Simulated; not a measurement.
**C₃H₅BO: a spread of methods and bases**

How do the results and run time of C₃H₅BO respond when the settings are drawn wide?

The runs use an electronic-structure code, Gaussian basis; the settings change from run to run.

### Step 1. The geometry

The structure was relaxed beforehand with PBE0-D4 in a triple-zeta def2 set.

SMILES `BC1=CCO1`, 10 atoms, charge 0, spin multiplicity 1.

Atoms are counted from 1 here; the program's logs count them from 0.

Bond lengths: B1–C2 1.523 Å, B1–H6 1.193 Å, B1–H7 1.194 Å, C2–C3 1.352 Å, C2–O5 1.399 Å, C3–C4 1.491 Å, C3–H8 1.078 Å, C4–O5 1.448 Å, C4–H9 1.093 Å, C4–H10 1.093 Å. Angles: C2–B1–H6 121.3°, C2–B1–H7 117.6°, H6–B1–H7 121.2°, B1–C2–C3 136.8°, B1–C2–O5 126.9°, C3–C2–O5 96.3°, C2–C3–C4 87.6°, C2–C3–H8 135.9°, C4–C3–H8 136.4°, C3–C4–O5 88.4°, C3–C4–H9 116.9°, C3–C4–H10 116.9°, O5–C4–H9 111.2°, O5–C4–H10 111.2°, H9–C4–H10 110.3°, C2–O5–C4 87.6°.

### Step 2. PBE/6-31G

Set apart from the defaults: charge +1, multiplicity 2, restricted open-shell orbitals, D4 dispersion.

Contents of in.yaml:

```yaml
crystal:
  periodic: [false, false, false]
  atoms:
    - {symbol: B, position_ang: [-1.869721, -0.102952, -0.508694]}
    - {symbol: C, position_ang: [-0.406200, 0.051518, -0.117328]}
    - {symbol: C, position_ang: [0.615726, -0.768287, 0.218130]}
    - {symbol: C, position_ang: [1.462122, 0.449461, 0.368986]}
    - {symbol: O, position_ang: [0.311195, 1.246926, -0.000424]}
    - {symbol: H, position_ang: [-2.547194, 0.846342, -0.758235]}
    - {symbol: H, position_ang: [-2.315212, -1.209804, -0.556843]}
    - {symbol: H, position_ang: [0.751134, -1.832144, 0.326536]}
    - {symbol: H, position_ang: [2.277726, 0.576102, -0.347993]}
    - {symbol: H, position_ang: [1.803523, 0.691737, 1.378964]}
basis:
  gaussian: {orbitals: 6-31G}
total_charge: 1
magnetization: {spin_polarized: false, initial_magnetization: 1}
hamiltonian: {xc: {name: PBE}, dispersion: d4}
```

Command:

```console
dft run in.yaml --threads 2 --pin off --events-out ev --progress --plain --max-ram 4352MiB
```

Standard output:

```text
Functional definition: PBE
  name "PBE"
  cite "Perdew, Burke & Ernzerhof, Phys. Rev. Lett. 77, 3865 (1996) doi:10.1103/PhysRevLett.77.3865"
  parent pbe
  parameter kappa = 0.804
  parameter beta = 0.06672455060314922
  exchange = pbe_x(kappa = kappa, mu = beta*pi^2/3)
  correlation = pbe_c(beta = beta)
742 factors; integrals over basis functions are off by at most 2.5e-4 eV
mean field evaluation 1: about -5878.8185 eV, gradient 7.1e1 eV
mean field evaluation 2: about -5878.7764 eV, gradient 7.1e1 eV
mean field evaluation 4: about -5887.2452 eV, gradient 5.1e1 eV
mean field evaluation 8: about -5894.5974 eV, gradient 2.5e0 eV
mean field evaluation 16: about -5894.6080 eV, gradient 1.7e-2 eV
mean field evaluation 32: about -5893.0618 eV, gradient 1.5e1 eV
mean field evaluation 64: about -5884.6414 eV, gradient 5.2e1 eV
mean field -5894.60797980 eV, -216.6228477487 hartree, gradient 9.9e-6 eV, S^2 0.750000; 6 other end points of the search recorded, 0 dependent functions left out
reference -5894.60800467 eV, -216.6228486627 hartree; 18, 17 occupied and 37, 38 virtual orbitals, 742 factors
Total energy: -5894.75764895 eV, -216.6283479888 hartree
```

Wall time 2.7 s (2 threads of Arm Neoverse V2, shared host).

### Step 3. PBE0-DH/def2-TZVPP

Set apart from the defaults: a point charge of -1.00 e beside it.

in.yaml, as its differences from that of step 2:

```diff
@@ -14,5 +14,3 @@
 basis:
-  gaussian: {orbitals: 6-31G}
-total_charge: 1
-magnetization: {spin_polarized: false, initial_magnetization: 1}
-hamiltonian: {xc: {name: PBE}, dispersion: d4}
+  gaussian: {orbitals: def2-TZVPP, point_charges: [{charge: -1.00, position_ang: [6.700, 0.429, 0.572]}]}
+hamiltonian: {xc: {name: PBE0-DH}}
```

The command is unchanged.

Standard output (excerpt; [...] marks lines left out):

```text
Functional definition: PBE0-DH
  name "PBE0-DH"
  cite "Brémond & Adamo, J. Chem. Phys. 135, 024106 (2011) doi:10.1063/1.3604569"
  cite "Perdew, Burke & Ernzerhof, Phys. Rev. Lett. 77, 3865 (1996) doi:10.1103/PhysRevLett.77.3865"
[...]
1359 factors; integrals over basis functions are off by at most 1.0e-3 eV
[...]
mean field -5905.24788494 eV, -217.0138570506 hartree, gradient 5.7e-6 eV, S^2 0.000000; 0 other end points of the search recorded, 0 dependent functions left out
5 core orbitals not correlated: weight in the atoms' cores, before any rotation towards them, 1.000 or more for the frozen orbitals, at most 0.000 for the correlated occupied ones
reference -5905.24790584 eV, -217.0138578188 hartree; 13, 13 occupied and 207, 207 virtual orbitals, 1359 factors
second order -27.26891550 eV of doubles, -0.00000000 eV of singles
Total energy: -5908.65652028 eV, -217.1391220890 hartree
```

It took 6.5 s on 2 threads of Arm Neoverse V2, shared host; peak memory 0.53 GiB.

### Step 4. r2SCAN50/6-31++G**

This run has charge +1, multiplicity 2, a point charge of 0.50 e beside it, D3(BJ) dispersion, high accuracy, the search for lower states set to off.

in.yaml, as its differences from that of step 3:

```diff
@@ -14,3 +14,8 @@
 basis:
-  gaussian: {orbitals: def2-TZVPP, point_charges: [{charge: -1.00, position_ang: [6.700, 0.429, 0.572]}]}
-hamiltonian: {xc: {name: PBE0-DH}}
+  gaussian: {orbitals: "6-31++G**", point_charges: [{charge: 0.50, position_ang: [5.370, -0.839, 0.194]}]}
+total_charge: 1
+magnetization: {spin_polarized: true, initial_magnetization: 1}
+hamiltonian: {xc: {name: r2SCAN50}, dispersion: d3bj}
+accuracy: high
+scf: {lower_state_search: off}
+output: {forces: true}
```

Same command.

Standard output (excerpt; [...] marks lines left out):

```text
Warning: the engine holds no damping parameters fitted to this dispersion correction and functional, so the run takes those fitted to r2scan50 beside the three-body term, which d3bj leaves out (hamiltonian.dispersion, under Limitations)
Functional definition: r2SCAN50
  name "r2SCAN50"
  cite "Bursch, Neugebauer, Ehlert & Grimme, J. Chem. Phys. 156, 134105 (2022) doi:10.1063/5.0086040"
  cite "Furness, Kaplan, Ning, Perdew & Sun, J. Phys. Chem. Lett. 11, 8208 (2020) doi:10.1021/acs.jpclett.0c02405"
  cite "Furness, Kaplan, Ning, Perdew & Sun, J. Phys. Chem. Lett. 11, 9248 (2020) doi:10.1021/acs.jpclett.0c03077"
  parent r2scan
[...]
2696 factors; integrals over basis functions are off by at most 3.4e-9 eV
[...]
mean field -5898.01396001 eV, -216.7480152129 hartree, gradient 4.4e-8 eV, S^2 0.780268; 0 other end points of the search recorded, 0 dependent functions left out
[...]
reference -5898.01396581 eV, -216.7480154262 hartree; 18, 17 occupied and 107, 108 virtual orbitals, 2696 factors
[...]
Atom 0 at    -1.869721    -0.102952    -0.508694 Å, force    -2.363867     0.060914    -0.638747 eV/Å
Atom 1 at    -0.406200     0.051518    -0.117328 Å, force     0.431230     3.738432    -0.119105 eV/Å
Atom 2 at     0.615726    -0.768287     0.218130 Å, force     1.864761    -0.286337     0.532385 eV/Å
Atom 3 at     1.462122     0.449461     0.368986 Å, force     1.658470    -0.168758     0.525861 eV/Å
Atom 4 at     0.311195     1.246926    -0.000424 Å, force    -1.951481    -3.488018    -0.331477 eV/Å
Atom 5 at    -2.547194     0.846342    -0.758235 Å, force     0.393064    -0.253228     0.122509 eV/Å
Atom 6 at    -2.315212    -1.209804    -0.556843 Å, force     0.319738     0.308617     0.063809 eV/Å
Atom 7 at     0.751134    -1.832144     0.326536 Å, force    -0.099710     0.078383    -0.019413 eV/Å
Atom 8 at     2.277726     0.576102    -0.347993 Å, force    -0.349133     0.061301     0.116053 eV/Å
Atom 9 at     1.803523     0.691737     1.378964 Å, force    -0.196848     0.006400    -0.251299 eV/Å
Dipole moment:     0.228000    -0.474551     0.118663 e Å
Checks for a lower state left out: stability, starts, cluster_reference, orbital_swaps, neighbouring_geometries, increment
```

Wall time 18 s (2 threads of Arm Neoverse V2, shared host); peak memory 0.56 GiB.

Largest force 4.011 eV/Å, ⟨S²⟩ 0.780.

### Step 5. BLYP/6-31G

Options: the search for lower states set to off.

in.yaml, as its differences from that of step 4:

```diff
@@ -14,7 +14,4 @@
 basis:
-  gaussian: {orbitals: "6-31++G**", point_charges: [{charge: 0.50, position_ang: [5.370, -0.839, 0.194]}]}
-total_charge: 1
-magnetization: {spin_polarized: true, initial_magnetization: 1}
-hamiltonian: {xc: {name: r2SCAN50}, dispersion: d3bj}
-accuracy: high
+  gaussian: {orbitals: 6-31G}
+hamiltonian: {xc: {name: BLYP}}
 scf: {lower_state_search: off}
```

Launched as before.

Standard output (excerpt; [...] marks lines left out):

```text
Functional definition: BLYP
  name "BLYP"
  cite "Becke, Phys. Rev. A 38, 3098 (1988) doi:10.1103/PhysRevA.38.3098"
  cite "Lee, Yang & Parr, Phys. Rev. B 37, 785 (1988) doi:10.1103/PhysRevB.37.785"
[...]
742 factors; integrals over basis functions are off by at most 2.5e-4 eV
[...]
mean field -5909.06790455 eV, -217.1542401822 hartree, gradient 7.6e-7 eV, S^2 0.000000; 0 other end points of the search recorded, 0 dependent functions left out
[...]
reference -5909.06817463 eV, -217.1542501074 hartree; 18, 18 occupied and 37, 37 virtual orbitals, 742 factors
Total energy: -5909.06817463 eV, -217.1542501074 hartree
Atom 0 at    -1.869721    -0.102952    -0.508694 Å, force     0.042305     0.035438     0.009097 eV/Å
Atom 1 at    -0.406200     0.051518    -0.117328 Å, force    -2.732884    -1.045509    -0.680213 eV/Å
Atom 2 at     0.615726    -0.768287     0.218130 Å, force     0.675599    -1.415401     0.280289 eV/Å
Atom 3 at     1.462122     0.449461     0.368986 Å, force     2.329374    -0.476568     0.671403 eV/Å
Atom 4 at     0.311195     1.246926    -0.000424 Å, force    -0.616458     3.052767    -0.373678 eV/Å
Atom 5 at    -2.547194     0.846342    -0.758235 Å, force    -0.108837     0.080890    -0.035249 eV/Å
Atom 6 at    -2.315212    -1.209804    -0.556843 Å, force    -0.114700    -0.124709    -0.023133 eV/Å
Atom 7 at     0.751134    -1.832144     0.326536 Å, force     0.048830    -0.208484     0.027400 eV/Å
Atom 8 at     2.277726     0.576102    -0.347993 Å, force     0.289446     0.038356    -0.123975 eV/Å
Atom 9 at     1.803523     0.691737     1.378964 Å, force     0.187325     0.063220     0.248060 eV/Å
Dipole moment:     0.420195    -0.313965     0.136398 e Å
Checks for a lower state left out: stability, starts, cluster_reference, orbital_swaps, neighbouring_geometries, increment
```

It took 0.8 s on 2 threads of Arm Neoverse V2, shared host.

Largest force 3.137 eV/Å, dipole 2.60 D.

### Step 6. B97M-V/x2c-TZVPPall

Options: multiplicity 3, restricted open-shell orbitals, atoms shaken by 0.08 Å.

Contents of in.yaml:

```yaml
crystal:
  periodic: [false, false, false]
  atoms:
    - {symbol: B, position_ang: [-1.931259, -0.186628, -0.619956]}
    - {symbol: C, position_ang: [-0.493057, 0.090796, -0.136879]}
    - {symbol: C, position_ang: [0.570689, -0.757284, 0.166876]}
    - {symbol: C, position_ang: [1.426057, 0.370285, 0.385107]}
    - {symbol: O, position_ang: [0.409181, 1.172008, -0.016058]}
    - {symbol: H, position_ang: [-2.451414, 0.776655, -0.784557]}
    - {symbol: H, position_ang: [-2.280872, -1.244588, -0.566283]}
    - {symbol: H, position_ang: [0.908648, -1.811843, 0.309602]}
    - {symbol: H, position_ang: [2.206280, 0.459237, -0.240523]}
    - {symbol: H, position_ang: [1.909975, 0.776719, 1.368294]}
basis:
  gaussian: {orbitals: x2c-TZVPPall}
magnetization: {spin_polarized: false, initial_magnetization: 2}
hamiltonian: {xc: {name: B97M-V}}
output: {forces: true}
```

Same command.

Standard output (excerpt; [...] marks lines left out):

```text
Functional definition: B97M-V
  name "B97M-V"
  cite "Mardirossian & Head-Gordon, J. Chem. Phys. 142, 074111 (2015) doi:10.1063/1.4907719"
  cite "Becke, J. Chem. Phys. 107, 8554 (1997) doi:10.1063/1.475007"
  cite "Vydrov & Van Voorhis, J. Chem. Phys. 133, 244103 (2010) doi:10.1063/1.3521275"
  # Of w^i u^j: cxij and so on, Table III.
[...]
  gx(w, u) = cx00 + cx01*u + cx02*u^2 + (cx10 + cx11*u)*w
  gss(w, u) = css00 + css02*u^2 + css10*w + (css32*w^3 + css42*w^4)*u^2
  gos(w, u) = cos00 + cos01*u + cos03*u^3 + cos10*w + cos32*w^3*u^2
[...]
      + integral(e_c_pw_mod_opposite_spin*gos(b97_w_opposite, b97_u_opposite)) + vv10(b, c)
1156 factors; their error is unknown
[...]
mean field -5914.46695779 eV, -217.3526517290 hartree, gradient 2.8e-5 eV, S^2 2.000000; 1 other end points of the search recorded, 0 dependent functions left out
[...]
Relativity: scalar
Atom 0 at    -1.931259    -0.186628    -0.619956 Å, force     3.039001     1.894390     1.156548 eV/Å
Atom 1 at    -0.493057     0.090796    -0.136879 Å, force    -1.891389     0.773051    -1.253944 eV/Å
Atom 2 at     0.570689    -0.757284     0.166876 Å, force     3.888970    -4.692550     2.282700 eV/Å
Atom 3 at     1.426057     0.370285     0.385107 Å, force     2.052582     0.183688     3.823807 eV/Å
Atom 4 at     0.409181     1.172008    -0.016058 Å, force    -4.993236     2.079524    -1.362332 eV/Å
Atom 5 at    -2.451414     0.776655    -0.784557 Å, force    -1.860271     1.700752    -0.750702 eV/Å
Atom 6 at    -2.280872    -1.244588    -0.566283 Å, force    -0.679517    -1.858556    -0.053536 eV/Å
Atom 7 at     0.908648    -1.811843     0.309602 Å, force    -1.291880     0.980092    -0.484648 eV/Å
Atom 8 at     2.206280     0.459237    -0.240523 Å, force     2.963049     0.144420    -2.513133 eV/Å
Atom 9 at     1.909975     0.776719     1.368294 Å, force    -1.227309    -1.204810    -0.844759 eV/Å
Dipole moment:     0.735762    -0.191105     0.193484 e Å
```

Run time: 22 s. Hardware: 2 threads of Arm Neoverse V2, shared host; peak memory 0.48 GiB.

Largest force 6.508 eV/Å, dipole 3.77 D.

[end of part 1 of 2]
